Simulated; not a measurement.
**Ionising magnesium step by step, Mg to Mg⁷⁺**

Wanted: the ionisation ladder of magnesium and its errors against NIST. Each value is a difference of total energies (Δ-SCF).

Method: Dirac Kohn-Sham, PBE, spin-unpolarised, spherical densities, finite nucleus; open shells are shared between the two j in proportion to 2j + 1. Code: a radial shooting solver on a logarithmic mesh, Libxc functionals.

## 1. The atom as given

```
element             : magnesium (Z = 12)
charges             : 0 to 7
first configuration : [Ne] 3s2
last configuration  : [He] 2s2 2p1
```

The outer shells:

Mg
```
[Ne] core
3s [↑↓]
```

Mg⁷⁺
```
[He] core
2s [↑↓]
2p [↑ ][  ][  ]
```

## 2. Mg, [Ne] 3s2

Input:

```text
Z 12
configuration [Ne] 3s2
relativity Dirac
functional pbe,pbe
spin unpolarised
j_filling average
nucleus finite rms 3.057 fm
c 137.035999084
```

## 3. Mg⁺, [Ne] 3s1

Changes since step 2:

```diff
@@ -1,3 +1,3 @@
 Z 12
-configuration [Ne] 3s2
+configuration [Ne] 3s1
 relativity Dirac
```

## 4. Mg²⁺, [Ne]

Changes since step 3:

```diff
@@ -1,3 +1,3 @@
 Z 12
-configuration [Ne] 3s1
+configuration [Ne]
 relativity Dirac
```

## 5. Mg³⁺, [He] 2s2 2p5

Changes since step 4:

```diff
@@ -1,3 +1,3 @@
 Z 12
-configuration [Ne]
+configuration [He] 2s2 2p5
 relativity Dirac
```

## 6. Mg⁴⁺, [He] 2s2 2p4

Changes since step 5:

```diff
@@ -1,3 +1,3 @@
 Z 12
-configuration [He] 2s2 2p5
+configuration [He] 2s2 2p4
 relativity Dirac
```

## 7. Mg⁵⁺, [He] 2s2 2p3

Changes since step 6:

```diff
@@ -1,3 +1,3 @@
 Z 12
-configuration [He] 2s2 2p4
+configuration [He] 2s2 2p3
 relativity Dirac
```

## 8. Mg⁶⁺, [He] 2s2 2p2

Changes since step 7:

```diff
@@ -1,3 +1,3 @@
 Z 12
-configuration [He] 2s2 2p3
+configuration [He] 2s2 2p2
 relativity Dirac
```

## 9. Mg⁷⁺, [He] 2s2 2p1

Changes since step 8:

```diff
@@ -1,3 +1,3 @@
 Z 12
-configuration [He] 2s2 2p2
+configuration [He] 2s2 2p1
 relativity Dirac
```

**Question.** What will these runs give? Wanted: for each run, species; configuration; Δ-SCF; −ε(HOMO); NIST; error.

**Answer**, as computed:

```
species  configuration  Δ-SCF (eV)  −ε(HOMO) (eV)           NIST (eV)  error (%)
     Mg       [Ne] 3s2       7.960          4.705        7.646 (exp.)       +4.1
    Mg⁺       [Ne] 3s1      15.025         11.378       15.035 (exp.)       -0.1
   Mg²⁺           [Ne]      81.187         66.603       80.144 (exp.)       +1.3
   Mg³⁺   [He] 2s2 2p5      112.27         96.102  109.27 (semi-emp.)       +2.7
   Mg⁴⁺   [He] 2s2 2p4      146.36         128.71  141.33 (semi-emp.)       +3.6
   Mg⁵⁺   [He] 2s2 2p3      183.27         164.23   186.8 (semi-emp.)       -1.9
   Mg⁶⁺   [He] 2s2 2p2      222.80         202.47   225.0 (semi-emp.)       -1.0
```

What this shows: Reference values: NIST Atomic Spectra Database (exp. measured, semi-emp. semi-empirical, theory a theoretical value adopted there). The steepest step, after dividing by the final charge, comes at Mg²⁺ in [Ne], where the value goes from 15.025 to 81.187 eV. There the highest level belongs to another shell. The Δ-SCF values miss the measured or semi-empirical entries by +1.3 % in the signed mean; the largest miss is +4.1 % (Mg). Minus the highest eigenvalue gives 59 to 91 % of the Δ-SCF value along the ladder. Spin polarisation and multiplet splitting are left out, so open shells lie too high by an amount that depends on their filling.

**Sources of the measured values.**

From NIST Atomic Spectra Database: ionisation energy of Mg 7.64624 eV; ionisation energy of Mg⁺ 15.0353 eV; ionisation energy of Mg²⁺ 80.1436 eV.

Time and hardware: 8 timed runs behind this needed 0.06 to 5.2 s of wall time each (median 0.06 s), on one thread (processor not recorded).
